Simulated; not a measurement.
# AlClH₅NSi: reading failed and doubtful runs

4 inputs were typed for AlClH₅NSi. Each is run as it stands; the log then has to tell whether the result can be used.

Computed with an electronic-structure code, Gaussian basis. Level: the settings change from run to run.

## Step 1: The geometry

An earlier PBE0-D4 in a triple-zeta def2 set relaxation fixed the geometry.

SMILES `[AlH2][NH][SiH2]Cl`, 9 atoms, charge 0, spin multiplicity 1.

Atoms are counted from 1 here; the program's logs count them from 0.

Bond lengths: Al1–N2 1.790 Å, Al1–H5 1.579 Å, Al1–H6 1.581 Å, N2–Si3 1.708 Å, N2–H7 1.013 Å, Si3–Cl4 2.066 Å, Si3–H8 1.481 Å, Si3–H9 1.479 Å. Angles: N2–Al1–H5 117.4°, N2–Al1–H6 117.3°, H5–Al1–H6 125.3°, Al1–N2–Si3 128.6°, Al1–N2–H7 116.6°, Si3–N2–H7 114.8°, N2–Si3–Cl4 112.4°, N2–Si3–H8 111.9°, N2–Si3–H9 108.1°, Cl4–Si3–H8 105.2°, Cl4–Si3–H9 107.1°, H8–Si3–H9 112.0°.

## Step 2: Try 1

The input, in.yaml:

```yaml
crystal:
  periodic: [false, false, false]
  atoms:
    - {symbol: Al, position_ang: [-0.281933, 1.778152, -0.082868]}
    - {symbol: N, position_ang: [-0.066043, 0.150049, 0.627803]}
    - {symbol: Si, position_ang: [0.099425, -1.348968, -0.174921]}
    - {symbol: Cl, position_ang: [2.053614, -2.019599, -0.192720]}
    - {symbol: H, position_ang: [-0.395095, 1.876354, -1.654357]}
    - {symbol: H, position_ang: [-0.363126, 3.000388, 0.916600]}
    - {symbol: H, position_ang: [0.026738, 0.104109, 1.635199]}
    - {symbol: H, position_ang: [-0.673921, -2.421825, 0.492035]}
    - {symbol: H, position_ang: [-0.311058, -1.164861, -1.583970]}
basis:
  gaussian: {orbitals: pcseg-2, final_grid: {core_spheres: 20, valence_spheres: 16, degree: 47}}
total_charge: 1
magnetization: {spin_polarized: true, initial_magnetization: 1}
hamiltonian: {xc: {name: HF}, pseudopotentials: {relativity: scalar}}
correlation: {method: ccsd, diis_vectors: 2}
```

Run with:

```
dft run in.yaml --threads 2 --pin off --events-out ev --progress --plain --max-ram 4352MiB
```

The log of the run:

```text
Functional definition: HF
  name "HF"
  cite "Fock, Z. Phys. 61, 126 (1930) doi:10.1007/BF01340294"
  parent pbe
  exchange = exact_x
  correlation = 0
1228 factors; integrals over basis functions are off by at most 1.1e-3 eV
mean field evaluation 1: about -28556.0013 eV, gradient 4.1e1 eV
mean field evaluation 2: about -28556.0172 eV, gradient 4.1e1 eV
mean field evaluation 4: about -28564.8711 eV, gradient 9.7e0 eV
mean field evaluation 8: about -28565.9244 eV, gradient 3.1e-1 eV
mean field evaluation 16: about -28565.9269 eV, gradient 2.6e-6 eV
mean field evaluation 32: about -28564.5407 eV, gradient 9.7e0 eV
mean field evaluation 64: about -28564.5300 eV, gradient 3.3e-1 eV
mean field evaluation 96: about -28564.5055 eV, gradient 1.4e0 eV
mean field -28565.92689894 eV, -1049.7784508552 hartree, gradient 2.6e-6 eV, S^2 0.759199; 3 other end points of the search recorded, 0 dependent functions left out
16 core orbitals not correlated: weight in the atoms' cores, before any rotation towards them, 1.000 or more for the frozen orbitals, at most 0.000 for the correlated occupied ones
reference -28565.92689894 eV, -1049.7784508552 hartree; 12, 11 occupied and 174, 175 virtual orbitals, 1228 factors
second order -14.35520080 eV of doubles, -0.00000000 eV of singles
cycle   1  -15.51456977 eV  change    -1.2e0 eV  update   9.0e-2
cycle   2  -15.96809285 eV  change   -4.5e-1 eV  update   3.0e-2
cycle   3  -16.04870610 eV  change   -8.1e-2 eV  update   2.4e-2
cycle   4  -16.06452046 eV  change   -1.6e-2 eV  update   1.5e-2
cycle   5  -16.08298018 eV  change   -1.8e-2 eV  update   1.2e-2
cycle   6  -16.07423712 eV  change    8.7e-3 eV  update   6.3e-3
cycle   7  -16.07455373 eV  change   -3.2e-4 eV  update   4.4e-3
cycle   8  -16.07183250 eV  change    2.7e-3 eV  update   2.2e-3
cycle   9  -16.07128625 eV  change    5.5e-4 eV  update   2.1e-3
```

Wall time 8.7 min (2 threads of Arm Neoverse V2, shared host).

The run hit its time limit.

## Step 3: Try 2

The input, in.yaml:

```yaml
crystal:
  periodic: [false, false, false]
  atoms:
    - {symbol: Al, position_ang: [-0.281933, 1.778152, -0.082868]}
    - {symbol: h, position_ang: [-0.066043, 0.150049, 0.627803]}
    - {symbol: Si, position_ang: [0.099425, -1.348968, -0.174921]}
    - {symbol: Cl, position_ang: [2.053614, -2.019599, -0.192720]}
    - {symbol: H, position_ang: [-0.395095, 1.876354, -1.654357]}
    - {symbol: H, position_ang: [-0.363126, 3.000388, 0.916600]}
    - {symbol: H, position_ang: [0.026738, 0.104109, 1.635199]}
    - {symbol: H, position_ang: [-0.673921, -2.421825, 0.492035]}
    - {symbol: H, position_ang: [-0.311058, -1.164861, -1.583970]}
basis:
  gaussian: {orbitals: def2-TZVPD, point_charges: [{charge: 2.00, position_ang: [5.897, -0.601, -0.950]}]}
hamiltonian: {xc: {name: B97}}
output: {forces: true}
```

The command is unchanged.

The log of the run:

```text
Error: YAML parse error: error: line 5 column 16: `h` is not an element symbol (H … Og, case-exact)
 --> <input>:5:16
  |
3 |   atoms:
4 |     - {symbol: Al, position_ang: [-0.281933, 1.778152, -0.082868]}
5 |     - {symbol: h, position_ang: [-0.066043, 0.150049, 0.627803]}
  |                ^ `h` is not an element symbol (H … Og, case-exact)
6 |     - {symbol: Si, position_ang: [0.099425, -1.348968, -0.174921]}
7 |     - {symbol: Cl, position_ang: [2.053614, -2.019599, -0.192720]}
  |
```

It took 0.05 s on 2 threads of Arm Neoverse V2, shared host.

Diagnosis: Refused before any calculation. An element symbol is wrong. 

## Step 4: Try 3

The input, in.yaml:

```yaml
crystal:
  periodic: [false, false, false]
  atoms:
    - {symbol: Al, position_ang: [-0.281933, 1.778152, -0.082868]}
    - {symbol: N, position_ang: [-0.066043, 0.150049, 0.627803]}
    - {symbol: Si, position_ang: [0.099425, -1.348968, -0.174921]}
    - {symbol: Cl, position_ang: [2.053614, -2.019599, -0.192720]}
    - {symbol: H, position_ang: [-0.395095, 1.876354, -1.654357]}
    - {symbol: H, position_ang: [-0.363126, 3.000388, 0.916600]}
    - {symbol: H, position_ang: [0.026738, 0.104109, 1.635199]}
    - {symbol: H, position_ang: [-0.673921, -2.421825, 0.492035]}
    - {symbol: H, position_ang: [-0.311058, -1.164861, -1.583970]}
basis:
  gaussian: {orbitals: cc-pVTZ-PP}
hamiltonian: {xc: {name: B2GP-PLYP}}
scf: {lower_state_search: off}
output: {forces: true}
```

Launched as before.

The log of the run:

```text
Functional definition: B2GP-PLYP
  name "B2GP-PLYP"
  cite "Karton, Tarnopolsky, Lamère, Schatz & Martin, J. Phys. Chem. A 112, 12868 (2008) doi:10.1021/jp801805p"
  cite "Becke, Phys. Rev. A 38, 3098 (1988) doi:10.1103/PhysRevA.38.3098"
  cite "Lee, Yang & Parr, Phys. Rev. B 37, 785 (1988) doi:10.1103/PhysRevB.37.785"
  parameter a = 0.65
  parameter c = 0.36
  exchange = (1 - a)*b88_x + a*exact_x
  correlation = (1 - c)*lyp_c + c*(mp2_os + mp2_ss)
these checks for a lower state are left out or cut short: starts, cluster_reference, orbital_swaps, neighbouring_geometries, increment
Error: <dir> the basis set cc-pVTZ-PP has no functions for Al
```

It took 0.05 s on 2 threads of Arm Neoverse V2, shared host.

Diagnosis: The program refused the input. The basis set is misnamed or doesn't suit the job. Cure: name an orbital basis set that the library holds for every element here.

## Step 5: Try 4

The input, in.yaml:

```yaml
crystal:
  periodic: [false, false, false]
  atoms:
    - {symbol: Al, position_ang: [-0.411600, 1.539419, -0.033456]}
    - {symbol: N, position_ang: [0.233206, 0.027301, 0.833436]}
    - {symbol: Si, position_ang: [0.479161, -1.251758, -0.101896]}
    - {symbol: Cl, position_ang: [2.224227, -2.238969, 0.083904]}
    - {symbol: H, position_ang: [-0.151285, 1.684040, -1.580574]}
    - {symbol: H, position_ang: [-0.385643, 3.045068, 0.949363]}
    - {symbol: H, position_ang: [-0.194720, -0.003489, 1.738122]}
    - {symbol: H, position_ang: [-0.745787, -2.618593, 0.565104]}
    - {symbol: H, position_ang: [-0.046742, -1.165298, -1.881835]}
basis:
  gaussian: {orbitals: cc-pVTZ}
magnetization: {spin_polarized: true, initial_magnetization: 1}
hamiltonian: {xc: {name: PBEsol}}
```

Same command.

The log of the run:

```text
Error: a molecule whose nuclei and cores have a total charge of 56 cannot have a net charge of 0 together with 1 unpaired electrons
```

It took 0.05 s on 2 threads of Arm Neoverse V2, shared host.

What is wrong: Refused before any calculation. The number of unpaired electrons doesn't fit the electron count. Its coordinates are also moved off the relaxed structure. To mend it, make charge and initial_magnetization agree: an even electron count takes an even number of unpaired electrons.

## Step 6: Summary

```csv
try,level,ended,cause,time
1,CCSD/pcseg-2,timeout,the time limit,8.7 min
2,B97/def2-TZVPD,refused,an element symbol is wrong,0.05 s
3,B2GP-PLYP/cc-pVTZ-PP,refused,the basis set is misnamed or doesn't suit the job,0.05 s
4,PBEsol/cc-pVTZ,refused,the number of unpaired electrons doesn't fit the electron count,0.05 s
```

1 timeout, 3 refused. A refusal costs next to no computing time.
